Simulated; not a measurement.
**The iron atom (quintet): density functionals in def2-TZVP**

What do functionals of several rungs give for the iron atom (quintet)?

Method: def2-TZVP, all electrons in the functionals, frozen cores in the correlation of double hybrids and RPA; program: unnamed code, Gaussian basis.

To be run: SPW92, PBE, BLYP, revPBE, r2SCAN, B97M-V, PBE0, B3LYP, r2SCANh, r2SCAN0, BHLYP, CAM-B3LYP, wB97X-V, wB97M-V, HSE06, B2PLYP, PBE-QIDH, RPA-PBE.

### 1 The atom

A free atom, in its lowest state of this spin that the program finds.

1 atom, charge 0, spin multiplicity 5.

No dispersion term is added; B97M-V, wB97X-V, wB97M-V hold VV10 nonlocal correlation. B3LYP takes the VWN-RPA correlation. HSE06 is the plane-wave form.

### 2 SPW92 (unrestricted)

Contents of in.yaml:

```yaml
crystal:
  periodic: [false, false, false]
  atoms:
    - {symbol: Fe, position_ang: [0.000000, 0.000000, 0.000000]}
basis:
  gaussian: {orbitals: def2-TZVP}
magnetization: {spin_polarized: true, initial_magnetization: 4}
hamiltonian: {xc: {name: SPW92}}
```

Started as:

```sh
$ dft run in.yaml --threads 1 --pin off --events-out ev --progress --plain --max-ram 2393MiB
```

Output:

```text
Functional definition: SPW92
  name "SPW92"
  cite "Dirac, Proc. Camb. Phil. Soc. 26, 376 (1930) doi:10.1017/S0305004100016108"
  cite "Slater, Phys. Rev. 81, 385 (1951) doi:10.1103/PhysRev.81.385"
  cite "Perdew & Wang, Phys. Rev. B 45, 13244 (1992) doi:10.1103/PhysRevB.45.13244"
  exchange = slater_x
  correlation = pw_c
421 factors; their error is unknown
mean field evaluation 1: about -34310.6206 eV, gradient 5.6e1 eV
mean field evaluation 2: about -34108.4901 eV, gradient 2.3e2 eV
mean field evaluation 4: about -34314.1964 eV, gradient 4.0e1 eV
mean field evaluation 8: about -34315.2712 eV, gradient 3.1e1 eV
mean field evaluation 16: about -34318.4624 eV, gradient 8.2e-1 eV
mean field evaluation 32: about -34310.6206 eV, gradient 5.6e1 eV
mean field evaluation 64: about -34318.4537 eV, gradient 4.3e-4 eV
mean field evaluation 96: about -34317.9863 eV, gradient 8.1e0 eV
mean field evaluation 128: about -34318.4292 eV, gradient 2.2e0 eV
mean field evaluation 160: about -34318.4499 eV, gradient 4.5e-2 eV
mean field -34318.45373294 eV, -1261.1799128023 hartree, gradient 4.5e-7 eV, S^2 6.007857; 10 other end points of the search recorded, 0 dependent functions left out
reference -34318.45375646 eV, -1261.1799136664 hartree; 15, 11 occupied and 30, 34 virtual orbitals, 421 factors
Total energy: -34318.45375646 eV, -1261.1799136664 hartree
```

Run time: 4 s. Hardware: 1 thread of Arm Neoverse V1, shared host.

From the report: ⟨S²⟩ of the determinant 6.008 (pure quintet: 6.00).

### 3 PBE (unrestricted)

Changes to in.yaml since step 2:

```diff
@@ -7,2 +7,3 @@
 magnetization: {spin_polarized: true, initial_magnetization: 4}
-hamiltonian: {xc: {name: SPW92}}
+hamiltonian: {xc: {name: PBE}}
+output: {orbitals: {seedname: orbitals}}
```

Launched as before.

Output, shortened:

```text
Functional definition: PBE
  name "PBE"
  cite "Perdew, Burke & Ernzerhof, Phys. Rev. Lett. 77, 3865 (1996) doi:10.1103/PhysRevLett.77.3865"
  parent pbe
[...]
421 factors; their error is unknown
[...]
mean field -34379.38598141 eV, -1263.4191316320 hartree, gradient 4.3e-6 eV, S^2 6.007778; 15 other end points of the search recorded, 0 dependent functions left out
reference -34379.38600629 eV, -1263.4191325464 hartree; 15, 11 occupied and 30, 34 virtual orbitals, 421 factors
Total energy: -34379.38600629 eV, -1263.4191325464 hartree
```

Run time: 14 s. Hardware: 1 thread of Arm Neoverse V1, shared host.

From the report: ⟨S²⟩ of the determinant 6.008 (pure quintet: 6.00).

### 4 BLYP (unrestricted)

Changes to in.yaml since step 3:

```diff
@@ -7,3 +7,2 @@
 magnetization: {spin_polarized: true, initial_magnetization: 4}
-hamiltonian: {xc: {name: PBE}}
-output: {orbitals: {seedname: orbitals}}
+hamiltonian: {xc: {name: BLYP}}
```

Launched as before.

Output, shortened:

```text
Functional definition: BLYP
  name "BLYP"
  cite "Becke, Phys. Rev. A 38, 3098 (1988) doi:10.1103/PhysRevA.38.3098"
  cite "Lee, Yang & Parr, Phys. Rev. B 37, 785 (1988) doi:10.1103/PhysRevB.37.785"
[...]
421 factors; their error is unknown
[...]
mean field -34387.77303201 eV, -1263.7273500568 hartree, gradient 1.5e-6 eV, S^2 6.007823; 11 other end points of the search recorded, 0 dependent functions left out
reference -34387.77322600 eV, -1263.7273571857 hartree; 15, 11 occupied and 30, 34 virtual orbitals, 421 factors
Total energy: -34387.77322600 eV, -1263.7273571857 hartree
```

Run time: 14 s. Hardware: 1 thread of Arm Neoverse V1, shared host.

From the report: ⟨S²⟩ of the determinant 6.008 (pure quintet: 6.00).

### 5 revPBE (unrestricted)

Changes to in.yaml since step 4:

```diff
@@ -7,2 +7,2 @@
 magnetization: {spin_polarized: true, initial_magnetization: 4}
-hamiltonian: {xc: {name: BLYP}}
+hamiltonian: {xc: {name: revPBE}}
```

The command is unchanged.

Output, shortened:

```text
Functional definition: revPBE
  name "revPBE"
  cite "Zhang & Yang, Phys. Rev. Lett. 80, 890 (1998) doi:10.1103/PhysRevLett.80.890"
  cite "Perdew, Burke & Ernzerhof, Phys. Rev. Lett. 77, 3865 (1996) doi:10.1103/PhysRevLett.77.3865"
[...]
421 factors; their error is unknown
[...]
mean field -34383.27857077 eV, -1263.5621816527 hartree, gradient 5.2e-7 eV, S^2 6.008122; 14 other end points of the search recorded, 0 dependent functions left out
reference -34383.27860173 eV, -1263.5621827905 hartree; 15, 11 occupied and 30, 34 virtual orbitals, 421 factors
Total energy: -34383.27860173 eV, -1263.5621827905 hartree
```

Wall time 13 s (1 thread of Arm Neoverse V1, shared host).

From the report: ⟨S²⟩ of the determinant 6.008 (pure quintet: 6.00).

### 6 r2SCAN (unrestricted)

Changes to in.yaml since step 5:

```diff
@@ -7,2 +7,2 @@
 magnetization: {spin_polarized: true, initial_magnetization: 4}
-hamiltonian: {xc: {name: revPBE}}
+hamiltonian: {xc: {name: r2SCAN}}
```

Same command.

Output, shortened:

```text
Functional definition: r2SCAN
  name "r2SCAN"
  cite "Furness, Kaplan, Ning, Perdew & Sun, J. Phys. Chem. Lett. 11, 8208 (2020) doi:10.1021/acs.jpclett.0c02405"
  cite "Furness, Kaplan, Ning, Perdew & Sun, J. Phys. Chem. Lett. 11, 9248 (2020) doi:10.1021/acs.jpclett.0c03077"
  parent r2scan
[...]
421 factors; their error is unknown
[...]
mean field -34385.27274639 eV, -1263.6354662549 hartree, gradient 2.0e-6 eV, S^2 6.016691; 15 other end points of the search recorded, 0 dependent functions left out
reference -34385.27276189 eV, -1263.6354668244 hartree; 15, 11 occupied and 30, 34 virtual orbitals, 421 factors
Total energy: -34385.27276189 eV, -1263.6354668244 hartree
```

Wall time 28 s (1 thread of Arm Neoverse V1, shared host).

From the report: ⟨S²⟩ of the determinant 6.017 (pure quintet: 6.00).

### 7 B97M-V (unrestricted)

Changes to in.yaml since step 6:

```diff
@@ -7,2 +7,2 @@
 magnetization: {spin_polarized: true, initial_magnetization: 4}
-hamiltonian: {xc: {name: r2SCAN}}
+hamiltonian: {xc: {name: B97M-V}}
```

Same command.

Output, shortened:

```text
Functional definition: B97M-V
  name "B97M-V"
  cite "Mardirossian & Head-Gordon, J. Chem. Phys. 142, 074111 (2015) doi:10.1063/1.4907719"
  cite "Becke, J. Chem. Phys. 107, 8554 (1997) doi:10.1063/1.475007"
  cite "Vydrov & Van Voorhis, J. Chem. Phys. 133, 244103 (2010) doi:10.1063/1.3521275"
  # Of w^i u^j: cxij and so on, Table III.
[...]
  gx(w, u) = cx00 + cx01*u + cx02*u^2 + (cx10 + cx11*u)*w
  gss(w, u) = css00 + css02*u^2 + css10*w + (css32*w^3 + css42*w^4)*u^2
  gos(w, u) = cos00 + cos01*u + cos03*u^3 + cos10*w + cos32*w^3*u^2
[...]
      + integral(e_c_pw_mod_opposite_spin*gos(b97_w_opposite, b97_u_opposite)) + vv10(b, c)
421 factors; their error is unknown
[...]
mean field -34378.24459461 eV, -1263.3771864409 hartree, gradient 1.3e-5 eV, S^2 6.009067; 8 other end points of the search recorded, 0 dependent functions left out
reference -34378.24463109 eV, -1263.3771877815 hartree; 15, 11 occupied and 30, 34 virtual orbitals, 421 factors
Total energy: -34378.24463109 eV, -1263.3771877815 hartree
```

It took 27 s on 1 thread of Arm Neoverse V1, shared host.

From the report: ⟨S²⟩ of the determinant 6.009 (pure quintet: 6.00).

### 8 PBE0 (unrestricted)

Changes to in.yaml since step 7:

```diff
@@ -7,2 +7,3 @@
 magnetization: {spin_polarized: true, initial_magnetization: 4}
-hamiltonian: {xc: {name: B97M-V}}
+hamiltonian: {xc: {name: PBE0}}
+output: {orbitals: {seedname: orbitals}}
```

The command is unchanged.

Output, shortened:

```text
Functional definition: PBE0
  name "PBE0"
  cite "Adamo & Barone, J. Chem. Phys. 110, 6158 (1999) doi:10.1063/1.478522"
  cite "Perdew, Burke & Ernzerhof, Phys. Rev. Lett. 77, 3865 (1996) doi:10.1103/PhysRevLett.77.3865"
  parent pbe
[...]
305 factors; integrals over basis functions are off by at most 7.4e-5 eV
[...]
mean field -34379.82934710 eV, -1263.4354250208 hartree, gradient 4.2e-6 eV, S^2 6.009116; 4 other end points of the search recorded, 0 dependent functions left out
reference -34379.82936621 eV, -1263.4354257228 hartree; 15, 11 occupied and 30, 34 virtual orbitals, 305 factors
Total energy: -34379.82936621 eV, -1263.4354257228 hartree
```

Run time: 6 s. Hardware: 1 thread of Arm Neoverse V1, shared host.

From the report: ⟨S²⟩ of the determinant 6.009 (pure quintet: 6.00).

### 9 B3LYP (unrestricted)

Changes to in.yaml since step 8:

```diff
@@ -7,3 +7,2 @@
 magnetization: {spin_polarized: true, initial_magnetization: 4}
-hamiltonian: {xc: {name: PBE0}}
-output: {orbitals: {seedname: orbitals}}
+hamiltonian: {xc: {name: B3LYP}}
```

Launched as before.

Output, shortened:

```text
Functional definition: B3LYP
  name "B3LYP"
  cite "Stephens, Devlin, Chabalowski & Frisch, J. Phys. Chem. 98, 11623 (1994) doi:10.1021/j100096a001"
  cite "Becke, Phys. Rev. A 38, 3098 (1988) doi:10.1103/PhysRevA.38.3098"
  cite "Lee, Yang & Parr, Phys. Rev. B 37, 785 (1988) doi:10.1103/PhysRevB.37.785"
  cite "Vosko, Wilk & Nusair, Can. J. Phys. 58, 1200 (1980) doi:10.1139/p80-159"
[...]
305 factors; integrals over basis functions are off by at most 7.4e-5 eV
[...]
mean field -34386.96665086 eV, -1263.6977160960 hartree, gradient 2.9e-6 eV, S^2 6.009375; 4 other end points of the search recorded, 0 dependent functions left out
reference -34386.96679795 eV, -1263.6977215016 hartree; 15, 11 occupied and 30, 34 virtual orbitals, 305 factors
Total energy: -34386.96679795 eV, -1263.6977215016 hartree
```

Run time: 4.3 s. Hardware: 1 thread of Arm Neoverse V1, shared host.

From the report: ⟨S²⟩ of the determinant 6.009 (pure quintet: 6.00).

### 10 r2SCANh (unrestricted)

Changes to in.yaml since step 9:

```diff
@@ -7,2 +7,2 @@
 magnetization: {spin_polarized: true, initial_magnetization: 4}
-hamiltonian: {xc: {name: B3LYP}}
+hamiltonian: {xc: {name: r2SCANh}}
```

Same command.

Output, shortened:

```text
Functional definition: r2SCANh
  name "r2SCANh"
  cite "Bursch, Neugebauer, Ehlert & Grimme, J. Chem. Phys. 156, 134105 (2022) doi:10.1063/5.0086040"
  cite "Furness, Kaplan, Ning, Perdew & Sun, J. Phys. Chem. Lett. 11, 8208 (2020) doi:10.1021/acs.jpclett.0c02405"
  cite "Furness, Kaplan, Ning, Perdew & Sun, J. Phys. Chem. Lett. 11, 9248 (2020) doi:10.1021/acs.jpclett.0c03077"
  parent r2scan
[...]
305 factors; integrals over basis functions are off by at most 7.4e-5 eV
[...]
mean field -34384.92578489 eV, -1263.6227156551 hartree, gradient 1.5e-5 eV, S^2 6.020404; 4 other end points of the search recorded, 0 dependent functions left out
reference -34384.92579913 eV, -1263.6227161781 hartree; 15, 11 occupied and 30, 34 virtual orbitals, 305 factors
Total energy: -34384.92579913 eV, -1263.6227161781 hartree
```

Wall time 5 s (1 thread of Arm Neoverse V1, shared host).

From the report: ⟨S²⟩ of the determinant 6.020 (pure quintet: 6.00).

### 11 r2SCAN0 (unrestricted)

Changes to in.yaml since step 10:

```diff
@@ -7,2 +7,2 @@
 magnetization: {spin_polarized: true, initial_magnetization: 4}
-hamiltonian: {xc: {name: r2SCANh}}
+hamiltonian: {xc: {name: r2SCAN0}}
```

Same command.

Output, shortened:

```text
Functional definition: r2SCAN0
  name "r2SCAN0"
  cite "Bursch, Neugebauer, Ehlert & Grimme, J. Chem. Phys. 156, 134105 (2022) doi:10.1063/5.0086040"
  cite "Furness, Kaplan, Ning, Perdew & Sun, J. Phys. Chem. Lett. 11, 8208 (2020) doi:10.1021/acs.jpclett.0c02405"
  cite "Furness, Kaplan, Ning, Perdew & Sun, J. Phys. Chem. Lett. 11, 9248 (2020) doi:10.1021/acs.jpclett.0c03077"
  parent r2scan
[...]
305 factors; integrals over basis functions are off by at most 7.4e-5 eV
[...]
mean field -34384.53998964 eV, -1263.6085379410 hartree, gradient 1.3e-5 eV, S^2 6.018125; 10 other end points of the search recorded, 0 dependent functions left out
reference -34384.54000216 eV, -1263.6085384009 hartree; 15, 11 occupied and 30, 34 virtual orbitals, 305 factors
Total energy: -34384.54000216 eV, -1263.6085384009 hartree
```

Run time: 8.5 s. Hardware: 1 thread of Arm Neoverse V1, shared host.

From the report: ⟨S²⟩ of the determinant 6.018 (pure quintet: 6.00).

(Part 1 of 2 ends here.)
